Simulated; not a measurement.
# C6H13FHfN2: single points with varied inputs, part 2 of 2

Gaussian basis; the settings change from run to run. The steps go on from the part before.

## 8. LC-wPBE/def2-mTZVPP

Set apart from the defaults: multiplicity 3, restricted open-shell orbitals, a grid of angular degree 11, relativity set to scalar.

File in.yaml:

```yaml
crystal:
  periodic: [false, false, false]
  atoms:
    - {symbol: C, position_ang: [1.275372, -3.529693, -0.340953]}
    - {symbol: C, position_ang: [1.045751, -2.346105, -0.495943]}
    - {symbol: Hf, position_ang: [0.682909, -0.189343, -0.813001]}
    - {symbol: F, position_ang: [1.518923, 0.454094, -2.420092]}
    - {symbol: N, position_ang: [-1.325084, -0.010349, -0.941690]}
    - {symbol: C, position_ang: [-1.905324, -0.485513, -2.178468]}
    - {symbol: C, position_ang: [-2.308946, 0.517901, -0.034082]}
    - {symbol: N, position_ang: [1.296693, 0.791353, 0.836440]}
    - {symbol: C, position_ang: [0.799998, 0.262980, 2.087045]}
    - {symbol: C, position_ang: [2.166979, 1.927008, 1.000785]}
    - {symbol: H, position_ang: [1.476761, -4.568659, -0.205966]}
    - {symbol: H, position_ang: [-1.133511, -0.872801, -2.856399]}
    - {symbol: H, position_ang: [-2.434408, 0.314214, -2.715350]}
    - {symbol: H, position_ang: [-2.615448, -1.305094, -2.003373]}
    - {symbol: H, position_ang: [-3.051217, -0.244262, 0.243181]}
    - {symbol: H, position_ang: [-2.857187, 1.360900, -0.479018]}
    - {symbol: H, position_ang: [-1.837270, 0.877069, 0.883000]}
    - {symbol: H, position_ang: [0.161319, -0.614284, 1.917932]}
    - {symbol: H, position_ang: [0.203682, 1.005541, 2.636166]}
    - {symbol: H, position_ang: [1.618096, -0.066446, 2.741382]}
    - {symbol: H, position_ang: [3.048284, 1.674440, 1.606646]}
    - {symbol: H, position_ang: [2.520918, 2.286908, 0.031517]}
    - {symbol: H, position_ang: [1.652691, 2.760132, 1.500240]}
basis:
  gaussian: {orbitals: def2-mTZVPP, final_grid: {core_spheres: 5, valence_spheres: 4, degree: 11}}
magnetization: {spin_polarized: false, initial_magnetization: 2}
hamiltonian: {xc: {name: LC-wPBE}, pseudopotentials: {relativity: scalar}}
output: {forces: true}
```

On the command line:

```
dft run in.yaml --threads 4 --pin off --events-out ev --progress --plain --max-ram 46080MiB --backend cuda --devices 0, --max-vram 37GiB
```

The log of the run, cut to the lines that bear on the results:

```text
Functional definition: LC-wPBE
  name "LC-wPBE"
  cite "Vydrov & Scuseria, J. Chem. Phys. 125, 234109 (2006) doi:10.1063/1.2409292"
  cite "Heyd & Scuseria, J. Chem. Phys. 120, 7274 (2004) doi:10.1063/1.1668634"
  cite "Ernzerhof & Perdew, J. Chem. Phys. 109, 3313 (1998) doi:10.1063/1.476928"
  cite "Perdew, Burke & Ernzerhof, Phys. Rev. Lett. 77, 3865 (1996) doi:10.1103/PhysRevLett.77.3865"
  parent pbe
[...]
2646 factors; their error is unknown
908 factors; integrals over basis functions are off by at most 2.2e-5 eV
[...]
mean field -13438.09974207 eV, -493.8410568498 hartree, gradient 1.3e-5 eV, S^2 2.000000; 8 other end points of the search recorded, 0 dependent functions left out
[...]
reference -13438.09974208 eV, -493.8410568501 hartree; 43, 41 occupied and 244, 246 virtual orbitals, 2646 factors
Total energy: -13438.09974208 eV, -493.8410568501 hartree
Relativity: scalar
[...]
Atom 13 at    -2.615448    -1.305094    -2.003373 Å, force     0.037901     0.092547     0.180344 eV/Å
Atom 14 at    -3.051217    -0.244262     0.243181 Å, force     0.113748    -0.040866    -0.159954 eV/Å
Atom 15 at    -2.857187     1.360900    -0.479018 Å, force     0.096720    -0.169056    -0.164881 eV/Å
Atom 16 at    -1.837270     0.877069     0.883000 Å, force     0.113884    -0.067503    -0.102968 eV/Å
Atom 17 at     0.161319    -0.614284     1.917932 Å, force     0.016963    -0.041058    -0.002974 eV/Å
Atom 18 at     0.203682     1.005541     2.636166 Å, force    -0.042601     0.029944     0.093004 eV/Å
Atom 19 at     1.618096    -0.066446     2.741382 Å, force    -0.081718    -0.040963    -0.003322 eV/Å
Atom 20 at     3.048284     1.674440     1.606646 Å, force    -0.040353     0.009177    -0.009285 eV/Å
Atom 21 at     2.520918     2.286908     0.031517 Å, force     0.008510    -0.019632    -0.002741 eV/Å
Atom 22 at     1.652691     2.760132     1.500240 Å, force     0.038110     0.060655     0.012528 eV/Å
Dipole moment:    -1.633408     0.754653     0.098372 e Å
```

Wall time 12 s (1 × H100 (card shared with other runs) with 4 threads of AMD EPYC 7R13, shared host).

Largest force 6.492 eV/Å, dipole 8.66 D.

## 9. wPBEh/def2-TZVP

Set apart from the defaults: charge +1, multiplicity 2, atoms shaken by 0.15 Å.

File in.yaml:

```yaml
crystal:
  periodic: [false, false, false]
  atoms:
    - {symbol: C, position_ang: [1.226625, -3.484286, -0.379256]}
    - {symbol: C, position_ang: [0.908810, -2.483853, -0.375360]}
    - {symbol: Hf, position_ang: [0.638969, -0.348077, -0.782103]}
    - {symbol: F, position_ang: [1.353153, 0.400100, -2.401715]}
    - {symbol: N, position_ang: [-1.283510, -0.045005, -0.991676]}
    - {symbol: C, position_ang: [-1.976374, -0.729118, -1.970494]}
    - {symbol: C, position_ang: [-2.462676, 0.560931, 0.118619]}
    - {symbol: N, position_ang: [1.261184, 0.640774, 0.757786]}
    - {symbol: C, position_ang: [0.674790, 0.189812, 2.336408]}
    - {symbol: C, position_ang: [2.186888, 2.057633, 0.932669]}
    - {symbol: H, position_ang: [1.452580, -4.448940, -0.201360]}
    - {symbol: H, position_ang: [-0.992951, -0.862355, -2.832583]}
    - {symbol: H, position_ang: [-2.722389, 0.110175, -2.822017]}
    - {symbol: H, position_ang: [-2.443725, -1.278046, -1.961873]}
    - {symbol: H, position_ang: [-3.066752, -0.063004, 0.191390]}
    - {symbol: H, position_ang: [-2.825320, 1.455334, -0.372720]}
    - {symbol: H, position_ang: [-1.816088, 1.098272, 0.742292]}
    - {symbol: H, position_ang: [0.407255, -0.681431, 1.854138]}
    - {symbol: H, position_ang: [0.339888, 1.122476, 2.410965]}
    - {symbol: H, position_ang: [1.745738, -0.129269, 2.629147]}
    - {symbol: H, position_ang: [2.932732, 1.947547, 1.738513]}
    - {symbol: H, position_ang: [2.604298, 2.087256, 0.045647]}
    - {symbol: H, position_ang: [1.661974, 2.595724, 1.579026]}
basis:
  gaussian: {orbitals: def2-TZVP}
total_charge: 1
magnetization: {spin_polarized: true, initial_magnetization: 1}
hamiltonian: {xc: {name: wPBEh}}
```

The command is unchanged.

The log of the run, cut to the lines that bear on the results:

```text
Functional definition: wPBEh
  name "wPBEh"
  cite "Heyd, Scuseria & Ernzerhof, J. Chem. Phys. 118, 8207 (2003) doi:10.1063/1.1564060"
  cite "Krukau, Vydrov, Izmaylov & Scuseria, J. Chem. Phys. 125, 224106 (2006) doi:10.1063/1.2404663"
  cite "Heyd & Scuseria, J. Chem. Phys. 120, 7274 (2004) doi:10.1063/1.1668634"
  cite "Ernzerhof & Perdew, J. Chem. Phys. 109, 3313 (1998) doi:10.1063/1.476928"
  cite "Perdew, Burke & Ernzerhof, Phys. Rev. Lett. 77, 3865 (1996) doi:10.1103/PhysRevLett.77.3865"
  parent pbe
[...]
2511 factors; their error is unknown
183 factors; integrals over basis functions are off by at most 2.6e-7 eV
[...]
mean field -13407.53078694 eV, -492.7176684694 hartree, gradient 1.2e-5 eV, S^2 0.769609; 4 other end points of the search recorded, 0 dependent functions left out
reference -13407.53084841 eV, -492.7176707282 hartree; 42, 41 occupied and 355, 356 virtual orbitals, 2511 factors
Total energy: -13407.53084841 eV, -492.7176707282 hartree
```

It took 9.1 s on 1 × H100 (card shared with other runs) with 4 threads of AMD EPYC 7R13, shared host.

⟨S²⟩ 0.770.

## 10. All runs side by side

| level | charge | multiplicity | geometry | functions | energy (eV) | time |
| --- | --- | --- | --- | --- | --- | --- |
| PBE0-DH/def2-mTZVP | 1 | 2 | relaxed | 246 | -13418.449 | 24 s |
| rPW86-PBE/x2c-TZVPPall | 0 | 3 | relaxed | 558 | -422561.003 | 75 s |
| SVWN5/def2-TZVP | 0 | 1 | shaken | 397 | -13334.991 | 6.5 s |
| wB97X/def2-SVP | 1 | 2 | relaxed, point charge | 223 | -13418.441 | 43 s |
| SPW92/def2-mTZVP | -1 | 2 | shaken | 246 | -13336.411 | 74 s |
| B97M-V/ANO-RCC-VTZP | 0 | 1 | relaxed | 556 | -422424.285 | 39 s |
| LC-wPBE/def2-mTZVPP | 0 | 3 | relaxed | 287 | -13438.100 | 12 s |
| wPBEh/def2-TZVP | 1 | 2 | shaken | 397 | -13407.531 | 9.1 s |

## 11. Outcome

The summary covers parts 1 to 2.

| quantity | value |
| --- | --- |
| runs | 8 |
| quickest | SVWN5/def2-TZVP, 6.5 s |
| slowest | rPW86-PBE/x2c-TZVPPall, 75 s |

In words: The runs differ in state or geometry as well as level, so their energies can't be set against each other. Run time spans a factor of 11, from SVWN5/def2-TZVP to rPW86-PBE/x2c-TZVPPall. The jobs differ in tasks and options as well as level. At the PBE0-D4/def2-TZVP geometry and in the same state, runs without warnings or point charges leave forces up to 0.52 eV/Å (B97M-V/ANO-RCC-VTZP), against 18.9 eV/Å where the atoms were moved.
